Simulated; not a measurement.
LaF3 under changes of volume

One of the cells (12.565 Å³/atom); the others are scaled copies at fixed shape and fractional positions:

```xyz
4
Lattice="-1.9411 1.9411 3.3348 1.9411 -1.9411 3.3348 1.9411 1.9411 -3.3348" Properties=species:S:1:pos:R:3 pbc="T T T"
La    0.0000    0.0000    0.0000
F     1.9411    0.0000    1.6674
F     0.0000    0.0000    3.3348
F     0.0000    1.9411    1.6674
```

Measurements of this composition are mostly on another form, of space group No. 165.

```yaml
Program: an electronic-structure code
Functional: PBE
Potentials_or_basis: built-in PAW
Cutoff: "420 eV (not typed: the program's choice for these potentials)"
k_mesh: 10 × 10 × 10
Occupations: fermi-dirac, width 0.05 eV
Spin: no spin polarisation
```

```csv
volume (Å³/atom),energy over the lowest point (meV/atom),pressure (GPa),gap on the mesh (eV)
11.811,?,?,?
12.063,9.86,6.1,5.13
12.314,2.71,3.1,5.00
12.565,0.00,0.4,4.88
12.817,1.17,-1.9,4.76
13.068,5.90,-4.0,4.64
13.319,13.77,-5.9,4.52
```

Q: What does the run at 11.811 Å³/atom give?

A: Energy over the lowest point 21.88 meV/atom; pressure 9.4 GPa; gap on the mesh 5.26 eV.

Worked out: A Birch-Murnaghan fit of order 3 (a polynomial in V^(-2/3)) to the other rows has its minimum at 12.61 Å³/atom with B0 = V·E''(V) = 123 GPa and B' = 4.6 at fixed shape and positions, which overstates the stiffness. It gives 21.96 meV/atom at 11.811 Å³/atom, against the run's 21.88, and -dE/dV = 9.4 GPa, against 9.4. 

Energies are extrapolated to zero smearing.

Caveats: spin-orbit coupling is left out, which moves the levels of the heavy elements.

A mesh can miss the band edges.

Timing: 7 timed runs behind this (PBE single point; inputs of 4 atoms) took 4.7 to 7 s of wall time each (median 5.1 s), on 2 threads of Intel Xeon at 2.5 GHz (Skylake/Cascade Lake). Launch command: `dft run input.yaml --threads 2 --pin off --max-ram 5120MiB --backend cpu --events-out ev --progress --plain --runs-dir out`. The hosts were shared, so the times are rough. The program was a development build.
